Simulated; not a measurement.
# CH6GaN: one molecule under many settings

How do the results and run time of CH6GaN respond when the settings are drawn wide?

Method: the settings change from run to run; program: unnamed code, Gaussian basis.

## 1. The relaxed structure

An earlier PBE0-D4 in a triple-zeta def2 set relaxation fixed the geometry.

SMILES `N[CH2][GaH2]`, 9 atoms, charge 0, spin multiplicity 1.

Atoms are counted from 1 here; the program's logs count them from 0.

Bond lengths: N1–C2 1.457 Å, N1–H4 1.011 Å, N1–H5 1.013 Å, C2–Ga3 1.977 Å, C2–H6 1.096 Å, C2–H7 1.105 Å, Ga3–H8 1.575 Å, Ga3–H9 1.573 Å. Angles: C2–N1–H4 111.6°, C2–N1–H5 111.7°, H4–N1–H5 107.2°, N1–C2–Ga3 112.4°, N1–C2–H6 109.3°, N1–C2–H7 115.0°, Ga3–C2–H6 106.7°, Ga3–C2–H7 107.6°, H6–C2–H7 105.3°, C2–Ga3–H8 119.4°, C2–Ga3–H9 120.6°, H8–Ga3–H9 120.0°.

## 2. wB97X/cc-pVTZ-DK

The input, in.yaml:

```yaml
crystal:
  periodic: [false, false, false]
  atoms:
    - {symbol: N, position_ang: [-0.127937, 0.418022, -1.371692]}
    - {symbol: C, position_ang: [-0.074686, 0.634550, 0.067765]}
    - {symbol: Ga, position_ang: [0.458087, -0.992798, 1.056534]}
    - {symbol: H, position_ang: [-0.692856, -0.386836, -1.607057]}
    - {symbol: H, position_ang: [-0.524539, 1.214600, -1.855310]}
    - {symbol: H, position_ang: [0.678963, 1.398556, 0.291019]}
    - {symbol: H, position_ang: [-1.011122, 1.008731, 0.518766]}
    - {symbol: H, position_ang: [0.343552, -2.397262, 0.352783]}
    - {symbol: H, position_ang: [0.950525, -0.897553, 2.547193]}
basis:
  gaussian: {orbitals: cc-pVTZ-DK}
hamiltonian: {xc: {name: wB97X}}
output: {forces: true}
```

Started as:

```console
$ dft run in.yaml --threads 2 --pin off --events-out ev --progress --plain --max-ram 4352MiB
```

Log, shortened:

```text
Functional definition: wB97X
  name "wB97X"
  cite "Chai & Head-Gordon, J. Chem. Phys. 128, 084106 (2008) doi:10.1063/1.2834918"
  cite "Becke, J. Chem. Phys. 107, 8554 (1997) doi:10.1063/1.475007"
[...]
  # The coefficients of nought are those of the uniform gas.
[...]
      + exact_x_lr(omega)
[...]
      + integral(e_c_pw_opposite_spin*poly(b97_u_opposite, 1, cos1, cos2, cos3, cos4))
1099 factors; their error is unknown
274 factors; integrals over basis functions are off by at most 7.2e-6 eV
[...]
mean field -55523.01522344 eV, -2040.4331746099 hartree, gradient 8.9e-5 eV, S^2 0.000000; 0 other end points of the search recorded, 0 dependent functions left out
[...]
reference -55523.01518620 eV, -2040.4331732415 hartree; 25, 25 occupied and 162, 162 virtual orbitals, 1099 factors
Total energy: -55523.01518620 eV, -2040.4331732415 hartree
Relativity: scalar
Atom 0 at    -0.127937     0.418022    -1.371692 Å, force    -0.058433    -0.023359    -0.187555 eV/Å
Atom 1 at    -0.074686     0.634550     0.067765 Å, force     0.039903    -0.039119     0.327801 eV/Å
Atom 2 at     0.458087    -0.992798     1.056534 Å, force    -0.003092    -0.028392     0.005489 eV/Å
Atom 3 at    -0.692856    -0.386836    -1.607057 Å, force     0.020572     0.065868     0.020863 eV/Å
Atom 4 at    -0.524539     1.214600    -1.855310 Å, force     0.031095    -0.080685     0.048944 eV/Å
Atom 5 at     0.678963     1.398556     0.291019 Å, force    -0.054320    -0.059120    -0.019277 eV/Å
Atom 6 at    -1.011122     1.008731     0.518766 Å, force     0.075056    -0.035626    -0.067283 eV/Å
Atom 7 at     0.343552    -2.397262     0.352783 Å, force     0.024860     0.221058     0.109002 eV/Å
Atom 8 at     0.950525    -0.897553     2.547193 Å, force    -0.075641    -0.020625    -0.237985 eV/Å
Dipole moment:    -0.263089     0.155469    -0.008477 e Å
```

Run time: 4.8 s. Hardware: 2 threads of Intel Xeon 6975P-C, shared host; peak memory 0.53 GiB.

Largest force 0.333 eV/Å, dipole 1.47 D.

## 3. B3LYP5/def2-mTZVP

Set apart from the defaults: high accuracy.

in.yaml, as its differences from that of step 2:

```diff
@@ -13,4 +13,4 @@
 basis:
-  gaussian: {orbitals: cc-pVTZ-DK}
-hamiltonian: {xc: {name: wB97X}}
-output: {forces: true}
+  gaussian: {orbitals: def2-mTZVP}
+hamiltonian: {xc: {name: B3LYP5}}
+accuracy: high
```

Launched as before.

Log, shortened:

```text
Functional definition: B3LYP5
  name "B3LYP5"
  cite "Stephens, Devlin, Chabalowski & Frisch, J. Phys. Chem. 98, 11623 (1994) doi:10.1021/j100096a001"
  cite "Becke, Phys. Rev. A 38, 3098 (1988) doi:10.1103/PhysRevA.38.3098"
  cite "Lee, Yang & Parr, Phys. Rev. B 37, 785 (1988) doi:10.1103/PhysRevB.37.785"
  cite "Vosko, Wilk & Nusair, Can. J. Phys. 58, 1200 (1980) doi:10.1139/p80-159"
[...]
1888 factors; integrals over basis functions are off by at most 4.6e-9 eV
[...]
mean field -54998.89029104 eV, -2021.1719386090 hartree, gradient 2.6e-8 eV, S^2 0.000000; 0 other end points of the search recorded, 0 dependent functions left out
reference -54998.89033336 eV, -2021.1719401643 hartree; 25, 25 occupied and 67, 67 virtual orbitals, 1888 factors
Total energy: -54998.89033336 eV, -2021.1719401643 hartree
```

Wall time 2.3 s (2 threads of Intel Xeon 6975P-C, shared host); peak memory 0.32 GiB.

## 4. r2SCAN50/aug-cc-pVDZ

Set apart from the defaults: multiplicity 3, coordinates scaled by 0.92, D4 dispersion, the search for lower states set to full.

The input, in.yaml:

```yaml
crystal:
  periodic: [false, false, false]
  atoms:
    - {symbol: N, position_ang: [-0.117702, 0.384580, -1.261957]}
    - {symbol: C, position_ang: [-0.068711, 0.583786, 0.062344]}
    - {symbol: Ga, position_ang: [0.421440, -0.913374, 0.972012]}
    - {symbol: H, position_ang: [-0.637427, -0.355889, -1.478492]}
    - {symbol: H, position_ang: [-0.482576, 1.117432, -1.706886]}
    - {symbol: H, position_ang: [0.624646, 1.286672, 0.267737]}
    - {symbol: H, position_ang: [-0.930232, 0.928033, 0.477265]}
    - {symbol: H, position_ang: [0.316068, -2.205481, 0.324560]}
    - {symbol: H, position_ang: [0.874483, -0.825749, 2.343417]}
basis:
  gaussian: {orbitals: aug-cc-pVDZ}
magnetization: {spin_polarized: true, initial_magnetization: 2}
hamiltonian: {xc: {name: r2SCAN50}, dispersion: d4}
scf: {lower_state_search: full}
```

Same command.

Log, shortened:

```text
Functional definition: r2SCAN50
  name "r2SCAN50"
  cite "Bursch, Neugebauer, Ehlert & Grimme, J. Chem. Phys. 156, 134105 (2022) doi:10.1063/5.0086040"
  cite "Furness, Kaplan, Ning, Perdew & Sun, J. Phys. Chem. Lett. 11, 8208 (2020) doi:10.1021/acs.jpclett.0c02405"
  cite "Furness, Kaplan, Ning, Perdew & Sun, J. Phys. Chem. Lett. 11, 9248 (2020) doi:10.1021/acs.jpclett.0c03077"
  parent r2scan
[...]
1439 factors; their error is unknown
[...]
mean field -54991.85507985 eV, -2020.9133993665 hartree, gradient 2.6e-5 eV, S^2 2.010679; 11 other end points of the search recorded, 0 dependent functions left out
reference -54991.85512147 eV, -2020.9134008957 hartree; 26, 24 occupied and 110, 112 virtual orbitals, 1439 factors
Total energy: -54991.90027477 eV, -2020.9150602490 hartree
```

Wall time 36 s (2 threads of Intel Xeon 6975P-C, shared host); peak memory 0.74 GiB.

⟨S²⟩ 2.011.

## 5. wB97/def2-mTZVP

Set apart from the defaults: charge -1, multiplicity 2, atoms shaken by 0.15 Å.

The input, in.yaml:

```yaml
crystal:
  periodic: [false, false, false]
  atoms:
    - {symbol: N, position_ang: [-0.467200, 0.766140, -1.410681]}
    - {symbol: C, position_ang: [-0.034563, 0.837999, -0.047311]}
    - {symbol: Ga, position_ang: [0.669185, -1.134021, 1.008495]}
    - {symbol: H, position_ang: [-0.933053, -0.328844, -2.048988]}
    - {symbol: H, position_ang: [-0.630053, 1.308679, -1.815861]}
    - {symbol: H, position_ang: [0.624584, 1.473575, 0.434426]}
    - {symbol: H, position_ang: [-1.094578, 1.083756, 0.281199]}
    - {symbol: H, position_ang: [0.208238, -2.569471, 0.190806]}
    - {symbol: H, position_ang: [1.106178, -0.608596, 2.537521]}
basis:
  gaussian: {orbitals: def2-mTZVP}
total_charge: -1
magnetization: {spin_polarized: true, initial_magnetization: 1}
hamiltonian: {xc: {name: wB97}}
```

Same command.

Log, shortened:

```text
Functional definition: wB97
  name "wB97"
  cite "Chai & Head-Gordon, J. Chem. Phys. 128, 084106 (2008) doi:10.1063/1.2834918"
  cite "Becke, J. Chem. Phys. 107, 8554 (1997) doi:10.1063/1.475007"
[...]
  # The coefficients of nought are those of the uniform gas.
[...]
      + integral(e_c_pw_opposite_spin*poly(b97_u_opposite, 1, cos1, cos2, cos3, cos4))
961 factors; their error is unknown
330 factors; integrals over basis functions are off by at most 8.7e-6 eV
[...]
mean field -54997.57905037 eV, -2021.1237514032 hartree, gradient 5.3e-5 eV, S^2 0.751234; 0 other end points of the search recorded, 0 dependent functions left out
reference -54997.57904307 eV, -2021.1237511349 hartree; 26, 25 occupied and 66, 67 virtual orbitals, 961 factors
Total energy: -54997.57904307 eV, -2021.1237511349 hartree
```

It took 3.5 s on 2 threads of Intel Xeon 6975P-C, shared host; peak memory 0.29 GiB.

⟨S²⟩ 0.751.

## 6. BHLYP/def2-TZVP

Set apart from the defaults: a point charge of -1.00 e beside it, the search for lower states set to light.

The input, in.yaml:

```yaml
crystal:
  periodic: [false, false, false]
  atoms:
    - {symbol: N, position_ang: [-0.127937, 0.418022, -1.371692]}
    - {symbol: C, position_ang: [-0.074686, 0.634550, 0.067765]}
    - {symbol: Ga, position_ang: [0.458087, -0.992798, 1.056534]}
    - {symbol: H, position_ang: [-0.692856, -0.386836, -1.607057]}
    - {symbol: H, position_ang: [-0.524539, 1.214600, -1.855310]}
    - {symbol: H, position_ang: [0.678963, 1.398556, 0.291019]}
    - {symbol: H, position_ang: [-1.011122, 1.008731, 0.518766]}
    - {symbol: H, position_ang: [0.343552, -2.397262, 0.352783]}
    - {symbol: H, position_ang: [0.950525, -0.897553, 2.547193]}
basis:
  gaussian: {orbitals: def2-TZVP, point_charges: [{charge: -1.00, position_ang: [3.935, -0.908, -0.539]}]}
hamiltonian: {xc: {name: BHLYP}}
scf: {lower_state_search: light}
output: {forces: true}
```

Launched as before.

Log, shortened:

```text
Functional definition: BHLYP
  name "BHLYP"
  cite "Becke, J. Chem. Phys. 98, 1372 (1993) doi:10.1063/1.464304"
  cite "Becke, Phys. Rev. A 38, 3098 (1988) doi:10.1103/PhysRevA.38.3098"
  cite "Lee, Yang & Parr, Phys. Rev. B 37, 785 (1988) doi:10.1103/PhysRevB.37.785"
[...]
1107 factors; their error is unknown
[...]
mean field -55000.78686799 eV, -2021.2416365262 hartree, gradient 1.8e-5 eV, S^2 0.000000; 0 other end points of the search recorded, 0 dependent functions left out
[...]
reference -55000.78704400 eV, -2021.2416429945 hartree; 25, 25 occupied and 121, 121 virtual orbitals, 1107 factors
Total energy: -55000.78704400 eV, -2021.2416429945 hartree
Atom 0 at    -0.127937     0.418022    -1.371692 Å, force    -0.670680     0.122118    -0.110058 eV/Å
Atom 1 at    -0.074686     0.634550     0.067765 Å, force    -0.044452     0.342890     0.182747 eV/Å
Atom 2 at     0.458087    -0.992798     1.056534 Å, force     0.982632    -0.153963    -0.397560 eV/Å
Atom 3 at    -0.692856    -0.386836    -1.607057 Å, force     0.281655     0.256221     0.073239 eV/Å
Atom 4 at    -0.524539     1.214600    -1.855310 Å, force     0.165476    -0.274111     0.153201 eV/Å
Atom 5 at     0.678963     1.398556     0.291019 Å, force    -0.158841    -0.309341    -0.104786 eV/Å
Atom 6 at    -1.011122     1.008731     0.518766 Å, force     0.109809    -0.021990    -0.191587 eV/Å
Atom 7 at     0.343552    -2.397262     0.352783 Å, force    -0.241149     0.037635     0.133357 eV/Å
Atom 8 at     0.950525    -0.897553     2.547193 Å, force    -0.197048     0.007968     0.047775 eV/Å
Dipole moment:    -0.001589     0.095203    -0.054414 e Å
```

Wall time 1.6 s (2 threads of Intel Xeon 6975P-C, shared host); peak memory 0.33 GiB.

Largest force 1.071 eV/Å, dipole 0.53 D.

## 7. wB97/def2-SVP

Set apart from the defaults: charge +1, multiplicity 2, density fitting with def2-universal-jkfit.

in.yaml, as its differences from that of step 6:

```diff
@@ -13,5 +13,6 @@
 basis:
-  gaussian: {orbitals: def2-TZVP, point_charges: [{charge: -1.00, position_ang: [3.935, -0.908, -0.539]}]}
-hamiltonian: {xc: {name: BHLYP}}
-scf: {lower_state_search: light}
+  gaussian: {orbitals: def2-SVP, fitting: {mean_field: def2-universal-jkfit}}
+total_charge: 1
+magnetization: {spin_polarized: true, initial_magnetization: 1}
+hamiltonian: {xc: {name: wB97}}
 output: {forces: true}
```

Launched as before.

Log, shortened:

```text
Functional definition: wB97
  name "wB97"
  cite "Chai & Head-Gordon, J. Chem. Phys. 128, 084106 (2008) doi:10.1063/1.2834918"
  cite "Becke, J. Chem. Phys. 107, 8554 (1997) doi:10.1063/1.475007"
[...]
  # The coefficients of nought are those of the uniform gas.
[...]
      + integral(e_c_pw_opposite_spin*poly(b97_u_opposite, 1, cos1, cos2, cos3, cos4))
526 factors; integrals over basis functions are off by at most 3.8e-1 eV
526 factors; integrals over basis functions are off by at most 6.0e-6 eV
[...]
mean field -54987.76533363 eV, -2020.7631039650 hartree, gradient 2.2e-5 eV, S^2 0.755098; 2 other end points of the search recorded, 0 dependent functions left out
[...]
reference -54987.76532355 eV, -2020.7631035946 hartree; 25, 24 occupied and 65, 66 virtual orbitals, 526 factors
Total energy: -54987.76532355 eV, -2020.7631035946 hartree
Atom 0 at    -0.127937     0.418022    -1.371692 Å, force    -2.220921     0.703287     3.375058 eV/Å
Atom 1 at    -0.074686     0.634550     0.067765 Å, force     1.725341    -0.073789    -1.993894 eV/Å
Atom 2 at     0.458087    -0.992798     1.056534 Å, force     0.393570    -1.702427     1.277445 eV/Å
Atom 3 at    -0.692856    -0.386836    -1.607057 Å, force    -0.011111    -0.989979    -0.500546 eV/Å
Atom 4 at    -0.524539     1.214600    -1.855310 Å, force     1.116080     0.973805    -1.275260 eV/Å
Atom 5 at     0.678963     1.398556     0.291019 Å, force    -0.092281     0.633527    -0.205245 eV/Å
Atom 6 at    -1.011122     1.008731     0.518766 Å, force    -0.668198    -0.408759    -0.028689 eV/Å
Atom 7 at     0.343552    -2.397262     0.352783 Å, force    -0.079672     0.504473    -0.196250 eV/Å
Atom 8 at     0.950525    -0.897553     2.547193 Å, force    -0.162807     0.359862    -0.452619 eV/Å
Dipole moment:    -0.535333     0.801942    -0.949094 e Å
```

Run time: 4.2 s. Hardware: 2 threads of Intel Xeon 6975P-C, shared host; peak memory 0.3 GiB.

Largest force 4.101 eV/Å, ⟨S²⟩ 0.755.

## 8. PBEsol/def2-TZVP

This run has multiplicity 3, restricted open-shell orbitals, atoms shaken by 0.03 Å, the search for lower states set to light.

The input, in.yaml:

```yaml
crystal:
  periodic: [false, false, false]
  atoms:
    - {symbol: N, position_ang: [-0.090362, 0.416489, -1.330318]}
    - {symbol: C, position_ang: [-0.063334, 0.633479, 0.050061]}
    - {symbol: Ga, position_ang: [0.482896, -0.983941, 1.091170]}
    - {symbol: H, position_ang: [-0.698675, -0.381759, -1.555263]}
    - {symbol: H, position_ang: [-0.550744, 1.212046, -1.872929]}
    - {symbol: H, position_ang: [0.718035, 1.338896, 0.305924]}
    - {symbol: H, position_ang: [-0.996793, 0.990951, 0.513463]}
    - {symbol: H, position_ang: [0.333282, -2.361220, 0.344319]}
    - {symbol: H, position_ang: [0.931734, -0.885773, 2.578556]}
basis:
  gaussian: {orbitals: def2-TZVP}
magnetization: {spin_polarized: false, initial_magnetization: 2}
hamiltonian: {xc: {name: PBEsol}}
scf: {lower_state_search: light}
output: {forces: true}
```

Launched as before.

Log, shortened:

```text
Functional definition: PBEsol
  name "PBEsol"
  cite "Perdew et al., Phys. Rev. Lett. 100, 136406 (2008) doi:10.1103/PhysRevLett.100.136406"
  cite "Perdew, Burke & Ernzerhof, Phys. Rev. Lett. 77, 3865 (1996) doi:10.1103/PhysRevLett.77.3865"
  parent pbesol
[...]
967 factors; their error is unknown
[...]
mean field -54937.49758996 eV, -2018.9157984575 hartree, gradient 1.3e-5 eV, S^2 2.000000; 8 other end points of the search recorded, 0 dependent functions left out
[...]
reference -54937.49763297 eV, -2018.9158000381 hartree; 26, 24 occupied and 120, 122 virtual orbitals, 967 factors
Total energy: -54937.49763297 eV, -2018.9158000381 hartree
Atom 0 at    -0.090362     0.416489    -1.330318 Å, force    -1.721841     0.438985    -0.776535 eV/Å
Atom 1 at    -0.063334     0.633479     0.050061 Å, force     0.167583     1.427560    -0.824877 eV/Å
Atom 2 at     0.482896    -0.983941     1.091170 Å, force     0.611815    -1.639131     1.133898 eV/Å
Atom 3 at    -0.698675    -0.381759    -1.555263 Å, force    -0.065831    -0.175711     0.108545 eV/Å
Atom 4 at    -0.550744     1.212046    -1.872929 Å, force     1.463329    -0.505732     0.375357 eV/Å
Atom 5 at     0.718035     1.338896     0.305924 Å, force     0.416571     0.622410     0.039974 eV/Å
Atom 6 at    -0.996793     0.990951     0.513463 Å, force    -0.542727    -0.838797     0.387993 eV/Å
Atom 7 at     0.333282    -2.361220     0.344319 Å, force    -0.269158     0.155679    -0.526294 eV/Å
Atom 8 at     0.931734    -0.885773     2.578556 Å, force    -0.059741     0.514737     0.081938 eV/Å
Dipole moment:    -0.555017     0.765602    -0.711907 e Å
```

Run time: 5.5 s. Hardware: 2 threads of Intel Xeon 6975P-C, shared host; peak memory 0.27 GiB.

Largest force 2.085 eV/Å, dipole 5.69 D.

## 9. B97M-V/x2c-TZVPPall

This run has high accuracy.

The input, in.yaml:

```yaml
crystal:
  periodic: [false, false, false]
  atoms:
    - {symbol: N, position_ang: [-0.127937, 0.418022, -1.371692]}
    - {symbol: C, position_ang: [-0.074686, 0.634550, 0.067765]}
    - {symbol: Ga, position_ang: [0.458087, -0.992798, 1.056534]}
    - {symbol: H, position_ang: [-0.692856, -0.386836, -1.607057]}
    - {symbol: H, position_ang: [-0.524539, 1.214600, -1.855310]}
    - {symbol: H, position_ang: [0.678963, 1.398556, 0.291019]}
    - {symbol: H, position_ang: [-1.011122, 1.008731, 0.518766]}
    - {symbol: H, position_ang: [0.343552, -2.397262, 0.352783]}
    - {symbol: H, position_ang: [0.950525, -0.897553, 2.547193]}
basis:
  gaussian: {orbitals: x2c-TZVPPall}
hamiltonian: {xc: {name: B97M-V}}
accuracy: high
```

Launched as before.

Log, shortened:

```text
Functional definition: B97M-V
  name "B97M-V"
  cite "Mardirossian & Head-Gordon, J. Chem. Phys. 142, 074111 (2015) doi:10.1063/1.4907719"
  cite "Becke, J. Chem. Phys. 107, 8554 (1997) doi:10.1063/1.475007"
  cite "Vydrov & Van Voorhis, J. Chem. Phys. 133, 244103 (2010) doi:10.1063/1.3521275"
  # Of w^i u^j: cxij and so on, Table III.
[...]
  gx(w, u) = cx00 + cx01*u + cx02*u^2 + (cx10 + cx11*u)*w
  gss(w, u) = css00 + css02*u^2 + css10*w + (css32*w^3 + css42*w^4)*u^2
  gos(w, u) = cos00 + cos01*u + cos03*u^3 + cos10*w + cos32*w^3*u^2
[...]
      + integral(e_c_pw_mod_opposite_spin*gos(b97_w_opposite, b97_u_opposite)) + vv10(b, c)
3410 factors; integrals over basis functions are off by at most 7.1e-9 eV
[...]
mean field -55509.16076494 eV, -2039.9240326509 hartree, gradient 1.7e-8 eV, S^2 0.000000; 0 other end points of the search recorded, 0 dependent functions left out
reference -55509.16077105 eV, -2039.9240328755 hartree; 25, 25 occupied and 169, 169 virtual orbitals, 3410 factors
Total energy: -55509.16077105 eV, -2039.9240328755 hartree
Relativity: scalar
```

It took 21 s on 2 threads of Intel Xeon 6975P-C, shared host; peak memory 1.1 GiB.

## 10. wB97M-V/def2-TZVP

Options: multiplicity 3, restricted open-shell orbitals.

in.yaml, as its differences from that of step 9:

```diff
@@ -13,4 +13,5 @@
 basis:
-  gaussian: {orbitals: x2c-TZVPPall}
-hamiltonian: {xc: {name: B97M-V}}
-accuracy: high
+  gaussian: {orbitals: def2-TZVP}
+magnetization: {spin_polarized: false, initial_magnetization: 2}
+hamiltonian: {xc: {name: wB97M-V}}
+output: {forces: true}
```

Launched as before.

Log, shortened:

```text
Functional definition: wB97M-V
  name "wB97M-V"
  cite "Mardirossian & Head-Gordon, J. Chem. Phys. 144, 214110 (2016) doi:10.1063/1.4952647"
  cite "Becke, J. Chem. Phys. 107, 8554 (1997) doi:10.1063/1.475007"
  cite "Vydrov & Van Voorhis, J. Chem. Phys. 133, 244103 (2010) doi:10.1063/1.3521275"
  # Of w^i u^j: cxij and so on, Table III.
[...]
  gx(w, u) = 1 - cx + cx01*u + cx10*w
  gss(w, u) = css00 + css04*u^4 + css10*w + css20*w^2 + css43*w^4*u^3
  gos(w, u) = cos00 + cos10*w + (cos20 + cos21*u)*w^2 + (cos60 + cos61*u)*w^6
[...]
      + integral(e_c_pw_mod_opposite_spin*gos(b97_w_opposite, b97_u_opposite)) + vv10(b, c)
1002 factors; their error is unknown
277 factors; integrals over basis functions are off by at most 8.1e-6 eV
[...]
Total energy: -54994.00474448 eV, -2020.9923980844 hartree
Atom 0 at    -0.127937     0.418022    -1.371692 Å, force    -0.694213    -0.255200     2.261640 eV/Å
Atom 1 at    -0.074686     0.634550     0.067765 Å, force    -0.128151     2.998492    -3.084334 eV/Å
Atom 2 at     0.458087    -0.992798     1.056534 Å, force     0.901584    -2.763215     1.712974 eV/Å
Atom 3 at    -0.692856    -0.386836    -1.607057 Å, force    -0.210680    -0.152611     0.129534 eV/Å
Atom 4 at    -0.524539     1.214600    -1.855310 Å, force     0.841150     0.459234    -0.388785 eV/Å
Atom 5 at     0.678963     1.398556     0.291019 Å, force    -0.041969    -0.151540    -0.199976 eV/Å
Atom 6 at    -1.011122     1.008731     0.518766 Å, force    -0.246288    -1.228583     0.276061 eV/Å
Atom 7 at     0.343552    -2.397262     0.352783 Å, force    -0.262336     0.470110    -0.467027 eV/Å
Atom 8 at     0.950525    -0.897553     2.547193 Å, force    -0.159096     0.623315    -0.240087 eV/Å
Dipole moment:    -0.563710     0.880733    -0.732913 e Å
```

It took 14 s on 2 threads of Intel Xeon 6975P-C, shared host; peak memory 0.64 GiB.

Largest force 4.304 eV/Å, dipole 6.13 D.

## 11. The runs in one table

```csv
level,charge,multiplicity,geometry,functions,energy (eV),time
wB97X/cc-pVTZ-DK,0,1,relaxed,187,-55523.015,4.8 s
B3LYP5/def2-mTZVP,0,1,relaxed,92,-54998.890,2.3 s
r2SCAN50/aug-cc-pVDZ,0,3,scaled,136,-54991.900,36 s
wB97/def2-mTZVP,-1,2,shaken,92,-54997.579,3.5 s
BHLYP/def2-TZVP,0,1,"relaxed, point charge",146,-55000.787,1.6 s
wB97/def2-SVP,1,2,relaxed,90,-54987.765,4.2 s
PBEsol/def2-TZVP,0,3,shaken,146,-54937.498,5.5 s
B97M-V/x2c-TZVPPall,0,1,relaxed,194,-55509.161,21 s
wB97M-V/def2-TZVP,0,3,relaxed,146,-54994.005,14 s
```

## 12. Results

| quantity | value |
| --- | --- |
| runs | 9 |
| quickest | BHLYP/def2-TZVP, 1.6 s |
| slowest | r2SCAN50/aug-cc-pVDZ, 36 s |
| spread of total energies, same state and geometry | 524.1 eV |

Run time spans a factor of 23, from BHLYP/def2-TZVP to r2SCAN50/aug-cc-pVDZ. The jobs differ in tasks and options as well as level. The totals spread over 524 eV; they can't be compared across methods or bases. Some of these runs are scalar-relativistic and others not, which shifts the totals of all-electron atoms past neon by several eV an atom and more; core potentials, where a basis has them, take the core out of the total altogether. At the PBE0-D4/def2-TZVP geometry and in the same state, the sound runs without point charges leave forces up to 0.33 eV/Å (wB97X/cc-pVTZ-DK).
